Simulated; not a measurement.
# Li2FeS2: magnetic order and moments, part 3 of 4

This session on Li2FeS2 sets out to make a base run at the listed cell, then find which magnetic order is lowest.

DFT PBE, scalar-relativistic, plane waves, PAW.

### 6 Magnetic start: large parallel starting moments

Input file input.yaml:

```yaml
crystal:
  lattice:
    - [-1.694771, 2.329354, 5.518847]
    - [1.694771, -2.329354, 5.518847]
    - [1.694771, 2.329354, -5.518847]
  atoms:
    - { symbol: Li, position: [0.698411, 0.698411, 0.0] }
    - { symbol: Li, position: [0.301589, 0.301589, 0.0] }
    - { symbol: Fe, position: [0.0, 0.0, 0.0], spin: 5.0 }
    - { symbol: S, position: [0.863815, 0.363815, 0.5] }
    - { symbol: S, position: [0.136185, 0.636185, 0.5] }
basis:
  ecutwfc: 420
kpoints:
  mp_grid: { grid: [14, 14, 14] }
hamiltonian:
  xc: pbe
scf:
  occupations: { method: gaussian, width: 0.01 }
  lower_state_search: "off"
output:
  forces: true
  stress: true
  eigenvalues: true
  populations: true
magnetization:
  spin_polarized: true
```

The run is started by

```bash
$ dft run input.yaml --threads 1 --pin off --max-ram 2560MiB --backend cpu --events-out ev --progress --plain --runs-dir out
```

The log of the run:

```text
Warning: RAYON_NUM_THREADS=1 ignored (pool sized by the plan → 1); use --threads N
basis.fft_grid_basis auto: the FFT boxes are laid along the combinations [[1, 0, 1], [0, 1, 1], [0, 0, 1]] of the cell's own vectors, 4.659, 3.390 and 6.225 Å long. The dense box has 32×24×45 points. Along the cell's own vectors, as sized, it would have 45×45×45, 2.64 times as many. Of the 8 symmetry operations that the crystal satisfies within crystal.symmetry.tolerance (time reversal apart; of a slab, those that keep its plane) the dense box along the cell's own vectors carries 8, and the one as laid loses 6 of those. basis.fft_grid_basis: typed keeps the cell's own vectors: state it where this run's energies or levels are differenced outside the engine with another run's, or held beside a run that keeps those vectors.
Engine: dft, aarch64-unknown-linux-gnu
Pseudopotentials: kind: paw
Pseudopotential: Li, paw, valence charge 3, recommended cutoff 420 eV (normal), Li.paw
Pseudopotential: Fe, paw, valence charge 16, recommended cutoff 420 eV (normal), Fe.paw
Pseudopotential: S, paw, valence charge 6, recommended cutoff 420 eV (normal), S.paw
Functional definition: PBE
  parameter kappa = 0.804
  parameter beta = 0.06672455060314922
  exchange = pbe_x(kappa = kappa, mu = beta*pi^2/3)
  correlation = pbe_c(beta = beta)
Crystal: 5 atoms, lattice volume = 87.147 Å³
Basis set: ecut = 420 eV, 1701 PW (Γ), FFT grids on a1+a3, a2+a3, a3, exchange–correlation on 64×48×90 points (8 copies of the dense FFT grid, shifted against one another)
Bands: 25, of which v1, the nominal top of the filled ones, is band 17 counted from 1 (16 counted from 0)
Symmetry: 8 space group operations
Space group: Immm (ITA 71), of the structure as read, at distance tolerance 4.4e-5 Å
Magnetic group: BNS 71.533 (UNI 631), of the structure as read, at distance tolerance 4.4e-5 Å
k-points: 428 of 2744
Non-local potential: Li, projectors of the file, l = 0: 3, l = 1: 2, l = 2: 1
Non-local potential: Fe, projectors of the file, l = 0: 3, l = 1: 2, l = 2: 3, l = 3: 1
Non-local potential: S, projectors of the file, l = 0: 2, l = 1: 2, l = 2: 2
PAW form: soft (Blöchl's): semilocal exchange-correlation on the pseudo side does not see the compensation charge
PAW one-centre angular grid: Li, 110 points (default); XC on 64 Gauss nodes
PAW one-centre angular grid: Fe, 590 points (default); XC on 64 Gauss nodes
PAW one-centre angular grid: S, 110 points (default); XC on 64 Gauss nodes
Initial density: superposition of atomic densities (chi_scale 0.1, normalization cell, long waves kept (reshape's long-wave potential 0.02 eV rms))
Starting moments: Σ|m| = 5 μB on 1 of 5 sites
Initial wavefunctions: pseudopotential atomic-orbital guess
Functional: x = pbe(κ = 0.804, μ = 0.2195149727645171), c = pbe(β = 0.06672455060314922)
SCF iter   1: F=—  HF=-6698.390972 eV  |F-HF|=—  |Δ(HF+E_count)|=         —  Δρ=1.74e-1 (↑3.94e-2 ↓1.74e-1)  dr2=1.84e1  dr2_m=8.50e0  M=2.206 μB ∫|m|=2.498 μB  β_m=0.30  ethr=3.10e-3  ⟨swp⟩=6.5  Hψ=99445  notcnv=0
preconditioner: auto → Kerker (q_TF=auto, 2.332 Å⁻¹)  [metal: Δε(μ)=0.000 eV  Ē_g=9.691 eV  σ=0.010 eV  W_gap=0.02  n_scr=20 (ndim 8)  ℏωp=18.7 eV  f_vac=0.000  D(μ)=6.18/eV (n_scr^D=68)]
spin=Collinear: Kerker preconditioning applied to the charge; magnetization (m = ρ↑ − ρ↓) channel mixes plain (no charge-response kernel on spin).
SCF iter   2: F=—  HF=-6697.578917 eV  |F-HF|=—  |Δ(HF+E_count)|=   8.12e-1  Δρ=4.96e-2 (↑4.96e-2 ↓1.84e-2)  dr2=3.13e0  dr2_m=4.17e-1  M=3.850 μB ∫|m|=3.928 μB  β_m=0.30  ethr=3.10e-3  ⟨swp⟩=3.0  Hψ=51990  notcnv=0  defer=2331
SCF iter   3: F=—  HF=-6697.338090 eV  |F-HF|=—  |Δ(HF+E_count)|=   2.41e-1  Δρ=3.12e-2 (↑3.12e-2 ↓2.64e-2)  dr2=6.10e-1  dr2_m=5.67e-1  M=3.483 μB ∫|m|=3.573 μB  β_m=0.30  ethr=3.10e-3  ⟨swp⟩=2.2  Hψ=36963  notcnv=0  defer=2309
SCF iter   4: F=—  HF=-6697.571526 eV  |F-HF|=—  |Δ(HF+E_count)|=   2.33e-1  Δρ=6.04e-2 (↑2.43e-2 ↓6.04e-2)  dr2=1.49e0  dr2_m=1.31e0  M=2.713 μB ∫|m|=2.944 μB  β_m=0.30  ethr=1.79e-3  ⟨swp⟩=2.7  Hψ=43503  notcnv=0  defer=2419
SCF iter   5: F=—  HF=-6697.498365 eV  |F-HF|=—  |Δ(HF+E_count)|=   7.32e-2  Δρ=2.46e-2 (↑2.46e-2 ↓2.24e-2)  dr2=7.00e-2  dr2_m=4.06e-1  M=2.976 μB ∫|m|=3.148 μB  β_m=1.00  ethr=1.79e-3  ⟨swp⟩=2.2  Hψ=39186  notcnv=0  defer=2463
SCF iter   6: F=—  HF=-6697.567394 eV  |F-HF|=—  |Δ(HF+E_count)|=   6.90e-2  Δρ=9.94e-3 (↑9.63e-3 ↓9.94e-3)  dr2=6.46e-2  dr2_m=5.61e-2  M=2.730 μB ∫|m|=2.972 μB  β_m=0.30  ethr=2.06e-4  ⟨swp⟩=2.1  Hψ=40929  notcnv=0  defer=2462
SCF iter   7: F=—  HF=-6697.609152 eV  |F-HF|=—  |Δ(HF+E_count)|=   4.18e-2  Δρ=9.09e-3 (↑9.09e-3 ↓3.84e-3)  dr2=6.72e-2  dr2_m=1.77e-2  M=2.802 μB ∫|m|=3.017 μB  β_m=1.00  ethr=1.90e-4  ⟨swp⟩=2.4  Hψ=33795  notcnv=0  defer=2459
SCF iter   8: F=—  HF=-6697.624564 eV  |F-HF|=—  |Δ(HF+E_count)|=   1.54e-2  Δρ=1.08e-2 (↑5.15e-3 ↓1.08e-2)  dr2=4.11e-2  dr2_m=4.49e-2  M=2.570 μB ∫|m|=2.842 μB  β_m=0.30  ethr=1.90e-4  ⟨swp⟩=2.0  Hψ=38065  notcnv=0  defer=2514
SCF iter   9: F=—  HF=-6697.652709 eV  |F-HF|=—  |Δ(HF+E_count)|=   2.81e-2  Δρ=1.20e-2 (↑6.80e-3 ↓1.20e-2)  dr2=4.37e-2  dr2_m=6.21e-2  M=2.473 μB ∫|m|=2.762 μB  β_m=0.30  ethr=1.21e-4  ⟨swp⟩=2.1  Hψ=27455  notcnv=0  defer=2510
Mixer restart at iter 9: flushing history
spin-set hold released at iteration 9 (site moments contracting): the magnetisation degrees of freedom join the quasi-Newton model from the next iteration; the mixer history was flushed
SCF iter  10: F=—  HF=-6697.667103 eV  |F-HF|=—  |Δ(HF+E_count)|=   1.44e-2  Δρ=8.15e-3 (↑8.15e-3 ↓7.47e-3)  dr2=5.17e-3  dr2_m=4.59e-2  M=2.458 μB ∫|m|=2.740 μB  β_m=0.65  ethr=1.21e-4  ⟨swp⟩=2.0  Hψ=26215  notcnv=0  defer=2512
SCF iter  11: F=—  HF=-6697.738701 eV  |F-HF|=—  |Δ(HF+E_count)|=   7.16e-2  Δρ=2.10e-2 (↑4.26e-3 ↓2.10e-2)  dr2=3.43e-1  dr2_m=1.04e-1  M=2.179 μB ∫|m|=2.511 μB  β_m=0.23  ethr=1.52e-5  ⟨swp⟩=3.0  Hψ=45588  notcnv=0  defer=2524  recentre
SCF iter  12: F=—  HF=-6697.693885 eV  |F-HF|=—  |Δ(HF+E_count)|=   4.48e-2  Δρ=7.92e-3 (↑7.92e-3 ↓6.71e-3)  dr2=4.05e-3  dr2_m=4.03e-2  M=2.326 μB ∫|m|=2.625 μB  β_m=0.20  ethr=1.52e-5  ⟨swp⟩=3.0  Hψ=48920  notcnv=0  defer=2499
SCF iter  13: F=—  HF=-6697.727229 eV  |F-HF|=—  |Δ(HF+E_count)|=   3.33e-2  Δρ=6.65e-3 (↑6.65e-3 ↓4.79e-3)  dr2=6.81e-3  dr2_m=2.26e-2  M=2.097 μB ∫|m|=2.434 μB  β_m=0.67  ethr=1.19e-5  ⟨swp⟩=2.8  Hψ=42738  notcnv=0  defer=2500
SCF iter  14: F=—  HF=-6697.711267 eV  |F-HF|=—  |Δ(HF+E_count)|=   1.60e-2  Δρ=1.99e-2 (↑1.53e-2 ↓1.99e-2)  dr2=7.20e-2  dr2_m=2.23e-1  M=2.000 μB ∫|m|=2.219 μB  β_m=0.71  ethr=1.19e-5  ⟨swp⟩=3.6  Hψ=49760  notcnv=0  defer=2504  recentre
SCF iter  15: F=—  HF=-6697.739292 eV  |F-HF|=—  |Δ(HF+E_count)|=   2.80e-2  Δρ=6.06e-3 (↑4.17e-3 ↓6.06e-3)  dr2=4.86e-3  dr2_m=1.78e-2  M=2.032 μB ∫|m|=2.363 μB  β_m=0.86  ethr=1.19e-5  ⟨swp⟩=3.3  Hψ=51819  notcnv=0  defer=2531
SCF iter  16: F=—  HF=-6697.725680 eV  |F-HF|=—  |Δ(HF+E_count)|=   1.36e-2  Δρ=1.58e-2 (↑9.84e-3 ↓1.58e-2)  dr2=5.92e-2  dr2_m=1.19e-1  M=2.108 μB ∫|m|=2.452 μB  β_m=0.85  ethr=1.19e-5  ⟨swp⟩=3.0  Hψ=43126  notcnv=0  defer=2530  recentre
SCF iter  17: F=—  HF=-6697.761331 eV  |F-HF|=—  |Δ(HF+E_count)|=   3.57e-2  Δρ=1.78e-3 (↑1.23e-3 ↓1.78e-3)  dr2=5.39e-4  dr2_m=1.58e-3  M=2.000 μB ∫|m|=2.309 μB  β_m=0.93  ethr=1.19e-5  ⟨swp⟩=3.0  Hψ=47499  notcnv=0  defer=2532
SCF iter  18: F=—  HF=-6697.761209 eV  |F-HF|=—  |Δ(HF+E_count)|=   1.22e-4  Δρ=1.85e-3 (↑6.79e-4 ↓1.85e-3)  dr2=7.07e-4  dr2_m=1.04e-3  M=2.000 μB ∫|m|=2.297 μB  β_m=0.96  ethr=1.59e-6  ⟨swp⟩=2.1  Hψ=40556  notcnv=0  defer=2533
SCF iter  19: F=—  HF=-6697.761415 eV  |F-HF|=—  |Δ(HF+E_count)|=   2.06e-4  Δρ=8.89e-4 (↑5.79e-5 ↓8.89e-4)  dr2=1.26e-4  dr2_m=1.56e-4  M=2.000 μB ∫|m|=2.302 μB  β_m=0.83  ethr=1.59e-6  ⟨swp⟩=2.0  Hψ=38246  notcnv=0  defer=2544
SCF iter  20: F=—  HF=-6697.761654 eV  |F-HF|=—  |Δ(HF+E_count)|=   2.39e-4  Δρ=6.65e-4 (↑4.17e-5 ↓6.65e-4)  dr2=7.33e-5  dr2_m=8.96e-5  M=2.000 μB ∫|m|=2.302 μB  β_m=0.92  ethr=3.70e-7  ⟨swp⟩=2.1  Hψ=27789  notcnv=0  defer=2544
SCF iter  21: F=—  HF=-6697.761866 eV  |F-HF|=—  |Δ(HF+E_count)|=   2.13e-4  Δρ=1.14e-4 (↑1.62e-5 ↓1.14e-4)  dr2=4.68e-6  dr2_m=2.65e-6  M=2.000 μB ∫|m|=2.302 μB  β_m=0.96  ethr=2.16e-7  ⟨swp⟩=2.0  Hψ=35329  notcnv=0  defer=2544
SCF iter  22: F=—  HF=-6697.761847 eV  |F-HF|=—  |Δ(HF+E_count)|=   1.95e-5  Δρ=7.72e-5 (↑5.52e-5 ↓7.72e-5)  dr2=1.90e-6  dr2_m=2.59e-6  M=2.000 μB ∫|m|=2.301 μB  β_m=0.94  ethr=1.38e-8  ⟨swp⟩=2.0  Hψ=33912  notcnv=0  defer=2544
SCF iter  23: F=—  HF=-6697.761848 eV  |F-HF|=—  |Δ(HF+E_count)|=   1.22e-6  Δρ=3.18e-5 (↑2.29e-5 ↓3.18e-5)  dr2=4.37e-7  dr2_m=4.97e-7  M=2.000 μB ∫|m|=2.302 μB  β_m=0.97  ethr=5.60e-9  ⟨swp⟩=2.0  Hψ=32571  notcnv=0  defer=2544
SCF iter  24: F=—  HF=-6697.761848 eV  |F-HF|=—  |Δ(HF+E_count)|=   1.55e-7  Δρ=2.41e-5 (↑1.29e-5 ↓2.41e-5)  dr2=1.71e-7  dr2_m=2.17e-7  M=2.000 μB ∫|m|=2.302 μB  β_m=0.99  ethr=1.29e-9  ⟨swp⟩=2.0  Hψ=30891  notcnv=0  defer=2544
SCF iter  25: F=-6697.761848 eV  HF=-6697.761848 eV  |F-HF|=5.15e-10  |Δ(HF+E_count)|=   1.07e-7  Δρ=3.84e-6 (↑3.84e-6 ↓3.25e-6)  dr2=1.41e-8  dr2_m=6.42e-9  M=2.000 μB ∫|m|=2.302 μB  ethr=2.94e-10  ⟨swp⟩=9.9  Hψ=91209  notcnv=0
SCF 1 converged in 25 iterations: F = -6697.761848 eV  dr2 = 1.41e-8
SCF converged after 25 iterations
Magnetization: 2.0000 μB (18.0000 up, 16.0000 down)
Absolute magnetization: 2.3012 μB (∫|ρ↑−ρ↓|, with the PAW one-centre terms)
Spin contamination: 0.0333 ħ² per cell (⟨S²⟩ above its minimum at these occupations)
Per-site moments (μB) at R_I (Å): [(0.003928555352994538, 1.0017575562963792), (0.0039285553529945835, 1.001757556296379), (1.861860369591698, 0.9344526168452687), (-0.011303593925334953, 0.9344526168452687), (-0.011303593925334785, 0.9344526168452688)]
Free energy (F): -6697.761848 eV
Harris-Foulkes:  -6697.761848 eV  (|F-HF|=5.15e-10)
Internal energy: -6697.761806 eV  (E = F + TS)
E sigma→0 (E₀):  -6697.761827 eV
Entropy (-TS):   -0.000042 eV (-0.008 meV/atom)
Fermi energy:    6.063521 eV
--- Per-component energies (eV) ---
  E_band       = -581.626277
  E_kinetic    = 609.577022
  E_local      = -4343.606800  (includes V_loc(G=0)·N_el)
  E_nonlocal   = 213.579367
  E_hartree    = 1815.688457
  E_xc         = -333.786736
  E_vxc        = -354.523722  (∫ρ·V_xc dr)
  E_paw        = -2611.575673  (= ΣΔE_a)
  E_vpaw       = -338.024094  (= ΣTr[D̂ρ^β])
  E_aug_tail   = 0.000750  (compensation charges beyond the density's cutoff)
  E_ewald      = -2047.638193
  E_smearing   = -0.000042  (= −TS)
  E_closure    = -0.000000  (closes the sum)
  Σ components = -6697.761848   (vs F -6697.761848, Δ=0.00e0)
--- Forces (eV/Å), atoms counted from 1 ---
  atom   1  Li     0.00000000     0.00000000    -0.04411799
  atom   2  Li     0.00000000     0.00000000     0.04411799
  atom   3  Fe     0.00000000     0.00000000     0.00000000
  atom   4  S      0.00000000     0.00000000    -0.00506520
  atom   5  S      0.00000000     0.00000000     0.00506520
  max |Σ_I F_I| component: 0.00e0 eV/Å
--- Stress (GPa, compression-positive) ---
        2.391346       0.000000       0.000000
        0.000000       0.380725       0.000000
        0.000000       0.000000       0.685604
  P = ⅓ Tr σ = 1.1526 GPa (11.526 kbar)
--- Band table (eV; the first three rows and the last of 856) ---
  k-point 0 ↑: bands = ["-81.9970", "-48.2072", "-48.0524", "-47.9734", "-40.3813", "-40.3693", "-8.1589", "-6.7625", "-0.1620", "1.3947", "1.6233", "2.4785", "3.6865", "4.1449", "4.1695", "4.3269", "4.3435", "4.4075", "6.9605", "8.2690", "9.7005", "11.4761", "11.9695", "12.1175", "12.9595"]
  k-point 1 ↑: bands = ["-81.9970", "-48.2071", "-48.0528", "-47.9734", "-40.3809", "-40.3695", "-8.1151", "-6.7574", "-0.1029", "1.4299", "1.5967", "2.3784", "3.6638", "3.7545", "4.1665", "4.2538", "4.4106", "4.6161", "6.8669", "8.4265", "9.8609", "11.4773", "12.1612", "12.2993", "12.9516"]
  k-point 2 ↑: bands = ["-81.9969", "-48.2071", "-48.0542", "-47.9732", "-40.3798", "-40.3701", "-7.9883", "-6.7431", "0.0689", "1.4644", "1.6010", "2.1635", "2.8912", "3.8919", "3.8930", "4.3812", "4.4164", "4.7697", "6.7619", "8.7262", "10.2345", "11.3735", "12.2583", "12.7992", "13.2253"]
  k-point 427 ↓: bands = ["-79.7862", "-46.1551", "-46.0773", "-45.5009", "-40.3781", "-40.3662", "-7.8213", "-7.2527", "0.9854", "1.4854", "2.4147", "2.9511", "2.9984", "3.6934", "4.7300", "5.3216", "6.5780", "7.3187", "8.4784", "9.1680", "10.1179", "10.1388", "12.0308", "12.2918", "12.9256"]
--- Löwdin populations: 5 sites ---
  site symbol       q [e]    m [muB]
     0     Li      2.3717    -0.0051
     1     Li      2.3717    -0.0051
     2     Fe     15.4402     2.0301
     3      S      6.7616    -0.0099
     4      S      6.7616    -0.0099
  spilling = 0.008624 (of n_electrons = 34.000000)
```

Wall time 4.3 min (1 thread of Arm Neoverse V1, shared host); peak memory 1.3 GiB.

Read-out: -1339.5524 eV/atom at zero smearing, pressure 1.15 GPa, largest force 0.044 eV/Å and no gap on the mesh. Site moments in spheres: Fe +1.86 μB; cell moment 2.00 μB.

(Continued in part 4 of 4.)
